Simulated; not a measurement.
# (LiCCH)2 ring (C₄H₂Li₂): one molecule under many settings

How do the results and run time of (LiCCH)2 ring (C₄H₂Li₂) respond when the settings are drawn wide?

The runs use an electronic-structure code, Gaussian basis; the settings change from run to run.

## (1) The geometry

The structure was relaxed beforehand with PBE0-D4/def2-SVP.

8 atoms, charge 0, spin multiplicity 1.

Atoms are counted from 1 here; the program's logs count them from 0.

Bond lengths: Li1–C2 2.087 Å, Li1–C5 2.027 Å, C2–C3 1.235 Å, C2–Li4 2.027 Å, C3–H7 1.078 Å, Li4–C5 2.088 Å, C5–C6 1.235 Å, C6–H8 1.078 Å. Angles: C2–Li1–C5 107.8°, Li1–C2–C3 111.0°, Li1–C2–Li4 72.3°, C3–C2–Li4 176.8°, C2–C3–H7 177.5°, C2–Li4–C5 107.7°, Li1–C5–Li4 72.2°, Li1–C5–C6 176.9°, Li4–C5–C6 110.9°, C5–C6–H8 177.6°.

## (2) B97/def2-SVP

in.yaml

```yaml
crystal:
  periodic: [false, false, false]
  atoms:
    - {symbol: Li, position_ang: [0.599297, 0.371340, -0.987791]}
    - {symbol: C, position_ang: [1.256049, 0.445971, 0.991972]}
    - {symbol: C, position_ang: [2.389057, 0.931806, 1.063335]}
    - {symbol: Li, position_ang: [-0.601840, -0.365175, 0.987311]}
    - {symbol: C, position_ang: [-1.257115, -0.443311, -0.993235]}
    - {symbol: C, position_ang: [-2.388096, -0.934106, -1.063238]}
    - {symbol: H, position_ang: [3.376466, 1.350418, 1.171410]}
    - {symbol: H, position_ang: [-3.373817, -1.356933, -1.169763]}
basis:
  gaussian: {orbitals: def2-SVP}
hamiltonian: {xc: {name: B97}}
scf: {omitted_lower_state_checks: [starts]}
output: {forces: true}
```

Launch:

```bash
> dft run in.yaml --threads 4 --pin off --events-out ev --progress --plain --max-ram 3916MiB
```

The program printed, cut to the lines that bear on the results:

```text
Functional definition: B97
  name "B97"
  cite "Becke, J. Chem. Phys. 107, 8554 (1997) doi:10.1063/1.475007"
[...]
      + integral(e_c_pw_opposite_spin*poly(b97_u_opposite, cos0, cos1, cos2))
[...]
944 factors; integrals over basis functions are off by at most 1.3e-3 eV
[...]
mean field -4583.03770416 eV, -168.4235291334 hartree, gradient 7.5e-5 eV, S^2 0.000000; 0 other end points of the search recorded, 0 dependent functions left out
[...]
reference -4583.03774657 eV, -168.4235306918 hartree; 16, 16 occupied and 68, 68 virtual orbitals, 944 factors
Total energy: -4583.03774657 eV, -168.4235306918 hartree
Atom 0 at     0.599297     0.371340    -0.987791 Å, force     0.074741     0.023923     0.068181 eV/Å
Atom 1 at     1.256049     0.445971     0.991972 Å, force    -0.314648    -0.137390     0.014051 eV/Å
Atom 2 at     2.389057     0.931806     1.063335 Å, force     0.272530     0.125646    -0.059941 eV/Å
Atom 3 at    -0.601840    -0.365175     0.987311 Å, force    -0.074668    -0.026811    -0.070003 eV/Å
Atom 4 at    -1.257115    -0.443311    -0.993235 Å, force     0.312848     0.140398    -0.013512 eV/Å
Atom 5 at    -2.388096    -0.934106    -1.063238 Å, force    -0.269054    -0.124634     0.062353 eV/Å
Atom 6 at     3.376466     1.350418     1.171410 Å, force     0.024547     0.009935     0.005281 eV/Å
Atom 7 at    -3.373817    -1.356933    -1.169763 Å, force    -0.026296    -0.011068    -0.006409 eV/Å
Dipole moment:    -0.000352     0.001245     0.000847 e Å
Checks for a lower state left out: starts
```

Wall time 1.5 s (4 threads of Arm Neoverse V2, shared host).

Largest force 0.344 eV/Å, dipole 0.01 D.

## (3) B3LYP/def2-SVP

Set apart from the defaults: D3(BJ) dispersion.

Changes to in.yaml since step 2:

```diff
@@ -13,4 +13,3 @@
   gaussian: {orbitals: def2-SVP}
-hamiltonian: {xc: {name: B97}}
-scf: {omitted_lower_state_checks: [starts]}
+hamiltonian: {xc: {name: B3LYP}, dispersion: d3bj}
 output: {forces: true}
```

Launched as before.

The program printed, cut to the lines that bear on the results:

```text
Functional definition: B3LYP
  name "B3LYP"
  cite "Stephens, Devlin, Chabalowski & Frisch, J. Phys. Chem. 98, 11623 (1994) doi:10.1021/j100096a001"
  cite "Becke, Phys. Rev. A 38, 3098 (1988) doi:10.1103/PhysRevA.38.3098"
  cite "Lee, Yang & Parr, Phys. Rev. B 37, 785 (1988) doi:10.1103/PhysRevB.37.785"
  cite "Vosko, Wilk & Nusair, Can. J. Phys. 58, 1200 (1980) doi:10.1139/p80-159"
[...]
944 factors; integrals over basis functions are off by at most 1.3e-3 eV
[...]
mean field -4584.82784636 eV, -168.4893156458 hartree, gradient 2.8e-5 eV, S^2 0.000000; 0 other end points of the search recorded, 0 dependent functions left out
[...]
reference -4584.82815308 eV, -168.4893269175 hartree; 16, 16 occupied and 68, 68 virtual orbitals, 944 factors
Total energy: -4585.15300550 eV, -168.5012650238 hartree
Atom 0 at     0.599297     0.371340    -0.987791 Å, force     0.012784    -0.010572     0.135930 eV/Å
Atom 1 at     1.256049     0.445971     0.991972 Å, force    -0.065297    -0.025974    -0.013544 eV/Å
Atom 2 at     2.389057     0.931806     1.063335 Å, force    -0.016927     0.001058    -0.073614 eV/Å
Atom 3 at    -0.601840    -0.365175     0.987311 Å, force    -0.012578     0.007458    -0.137723 eV/Å
Atom 4 at    -1.257115    -0.443311    -0.993235 Å, force     0.064022     0.027671     0.014476 eV/Å
Atom 5 at    -2.388096    -0.934106    -1.063238 Å, force     0.019817     0.001224     0.075685 eV/Å
Atom 6 at     3.376466     1.350418     1.171410 Å, force    -0.037038    -0.015486    -0.007951 eV/Å
Atom 7 at    -3.373817    -1.356933    -1.169763 Å, force     0.035218     0.014622     0.006741 eV/Å
Dipole moment:    -0.000356     0.001231     0.000834 e Å
```

Run time: 0.8 s. Hardware: 4 threads of Arm Neoverse V2, shared host.

Largest force 0.138 eV/Å, dipole 0.01 D.

## (4) SPW92/cc-pVDZ

Set apart from the defaults: coordinates scaled by 1.12, a grid of angular degree 11, a point charge of 2.00 e beside it.

in.yaml

```yaml
crystal:
  periodic: [false, false, false]
  atoms:
    - {symbol: Li, position_ang: [0.671213, 0.415901, -1.106326]}
    - {symbol: C, position_ang: [1.406775, 0.499487, 1.111008]}
    - {symbol: C, position_ang: [2.675744, 1.043623, 1.190935]}
    - {symbol: Li, position_ang: [-0.674061, -0.408996, 1.105789]}
    - {symbol: C, position_ang: [-1.407969, -0.496509, -1.112424]}
    - {symbol: C, position_ang: [-2.674668, -1.046199, -1.190827]}
    - {symbol: H, position_ang: [3.781642, 1.512468, 1.311979]}
    - {symbol: H, position_ang: [-3.778676, -1.519765, -1.310134]}
basis:
  gaussian: {orbitals: cc-pVDZ, final_grid: {core_spheres: 5, valence_spheres: 4, degree: 11}, point_charges: [{charge: 2.00, position_ang: [8.101, -0.828, 0.569]}]}
hamiltonian: {xc: {name: SPW92}}
output: {forces: true}
```

Launched as before.

The program printed, cut to the lines that bear on the results:

```text
Functional definition: SPW92
  name "SPW92"
  cite "Dirac, Proc. Camb. Phil. Soc. 26, 376 (1930) doi:10.1017/S0305004100016108"
  cite "Slater, Phys. Rev. 81, 385 (1951) doi:10.1103/PhysRev.81.385"
  cite "Perdew & Wang, Phys. Rev. B 45, 13244 (1992) doi:10.1103/PhysRevB.45.13244"
[...]
1086 factors; their error is unknown
[...]
mean field -4538.66436139 eV, -166.7928388639 hartree, gradient 3.5e-5 eV, S^2 0.000000; 0 other end points of the search recorded, 0 dependent functions left out
[...]
reference -4538.66443879 eV, -166.7928417085 hartree; 16, 16 occupied and 78, 78 virtual orbitals, 1086 factors
Total energy: -4538.66443879 eV, -166.7928417085 hartree
Atom 0 at     0.671213     0.415901    -1.106326 Å, force    -0.768668    -0.242188     0.490682 eV/Å
Atom 1 at     1.406775     0.499487     1.111008 Å, force     6.869608     2.838607     0.046475 eV/Å
Atom 2 at     2.675744     1.043623     1.190935 Å, force    -4.582546    -2.194156    -0.497716 eV/Å
Atom 3 at    -0.674061    -0.408996     1.105789 Å, force     0.077659     0.194092    -0.700878 eV/Å
Atom 4 at    -1.407969    -0.496509    -1.112424 Å, force    -6.419701    -2.916431     0.147652 eV/Å
Atom 5 at    -2.674668    -1.046199    -1.190827 Å, force     5.030539     2.133078     0.436044 eV/Å
Atom 6 at     3.781642     1.512468     1.311979 Å, force    -2.899989    -1.034514    -0.199071 eV/Å
Atom 7 at    -3.778676    -1.519765    -1.310134 Å, force     2.783033     1.223310     0.243361 eV/Å
Dipole moment:    -0.489305    -0.067470    -0.046789 e Å
```

It took 0.3 s on 4 threads of Arm Neoverse V2, shared host.

Largest force 7.433 eV/Å, dipole 2.38 D.

## (5) wB97M-V/pcseg-2

Set apart from the defaults: the search for lower states set to off.

in.yaml

```yaml
crystal:
  periodic: [false, false, false]
  atoms:
    - {symbol: Li, position_ang: [0.599297, 0.371340, -0.987791]}
    - {symbol: C, position_ang: [1.256049, 0.445971, 0.991972]}
    - {symbol: C, position_ang: [2.389057, 0.931806, 1.063335]}
    - {symbol: Li, position_ang: [-0.601840, -0.365175, 0.987311]}
    - {symbol: C, position_ang: [-1.257115, -0.443311, -0.993235]}
    - {symbol: C, position_ang: [-2.388096, -0.934106, -1.063238]}
    - {symbol: H, position_ang: [3.376466, 1.350418, 1.171410]}
    - {symbol: H, position_ang: [-3.373817, -1.356933, -1.169763]}
basis:
  gaussian: {orbitals: pcseg-2}
hamiltonian: {xc: {name: wB97M-V}}
scf: {lower_state_search: off}
output: {forces: true}
```

Same command.

The program printed, cut to the lines that bear on the results:

```text
Functional definition: wB97M-V
  name "wB97M-V"
  cite "Mardirossian & Head-Gordon, J. Chem. Phys. 144, 214110 (2016) doi:10.1063/1.4952647"
  cite "Becke, J. Chem. Phys. 107, 8554 (1997) doi:10.1063/1.475007"
  cite "Vydrov & Van Voorhis, J. Chem. Phys. 133, 244103 (2010) doi:10.1063/1.3521275"
  # Of w^i u^j: cxij and so on, Table III.
[...]
  gx(w, u) = 1 - cx + cx01*u + cx10*w
  gss(w, u) = css00 + css04*u^4 + css10*w + css20*w^2 + css43*w^4*u^3
  gos(w, u) = cos00 + cos10*w + (cos20 + cos21*u)*w^2 + (cos60 + cos61*u)*w^6
[...]
      + integral(e_c_pw_mod_opposite_spin*gos(b97_w_opposite, b97_u_opposite)) + vv10(b, c)
[...]
1016 factors; their error is unknown
300 factors; integrals over basis functions are off by at most 1.5e-5 eV
[...]
Total energy: -4587.38299265 eV, -168.5832155399 hartree
Atom 0 at     0.599297     0.371340    -0.987791 Å, force     0.114239     0.039395     0.085141 eV/Å
Atom 1 at     1.256049     0.445971     0.991972 Å, force     1.252878     0.532140     0.137003 eV/Å
Atom 2 at     2.389057     0.931806     1.063335 Å, force    -0.876074    -0.364351    -0.155671 eV/Å
Atom 3 at    -0.601840    -0.365175     0.987311 Å, force    -0.114146    -0.042321    -0.086939 eV/Å
Atom 4 at    -1.257115    -0.443311    -0.993235 Å, force    -1.251617    -0.535967    -0.134625 eV/Å
Atom 5 at    -2.388096    -0.934106    -1.063238 Å, force     0.877100     0.370263     0.156858 eV/Å
Atom 6 at     3.376466     1.350418     1.171410 Å, force    -0.424642    -0.180449    -0.044325 eV/Å
Atom 7 at    -3.373817    -1.356933    -1.169763 Å, force     0.422261     0.181291     0.042558 eV/Å
Dipole moment:    -0.000388     0.001262     0.000821 e Å
Checks for a lower state left out: stability, starts, cluster_reference, orbital_swaps, neighbouring_geometries, increment
```

Run time: 3.9 s. Hardware: 4 threads of Arm Neoverse V2, shared host.

Largest force 1.368 eV/Å, dipole 0.01 D.

## (6) The runs in one table

| level | charge | multiplicity | geometry | functions | energy (eV) | time |
| --- | --- | --- | --- | --- | --- | --- |
| B97/def2-SVP | 0 | 1 | relaxed | 84 | -4583.038 | 1.5 s |
| B3LYP/def2-SVP | 0 | 1 | relaxed | 84 | -4585.153 | 0.8 s |
| SPW92/cc-pVDZ | 0 | 1 | scaled, point charge | 94 | -4538.664 | 0.3 s |
| wB97M-V/pcseg-2 | 0 | 1 | relaxed | 178 | -4587.383 | 3.9 s |

## (7) Results

```
                                         quantity                   value
                                             runs                       4
                                         quickest    SPW92/cc-pVDZ, 0.3 s
                                          slowest  wB97M-V/pcseg-2, 3.9 s
spread of total energies, same state and geometry                  4.3 eV
                  dipole, same state and geometry          0.01 to 0.01 D
```

**Reading.** Run time spans a factor of 13, from SPW92/cc-pVDZ to wB97M-V/pcseg-2. The jobs differ in tasks and options as well as level. At the PBE0-D4/def2-SVP geometry and in the same state, the sound runs without point charges leave forces up to 1.37 eV/Å (wB97M-V/pcseg-2).
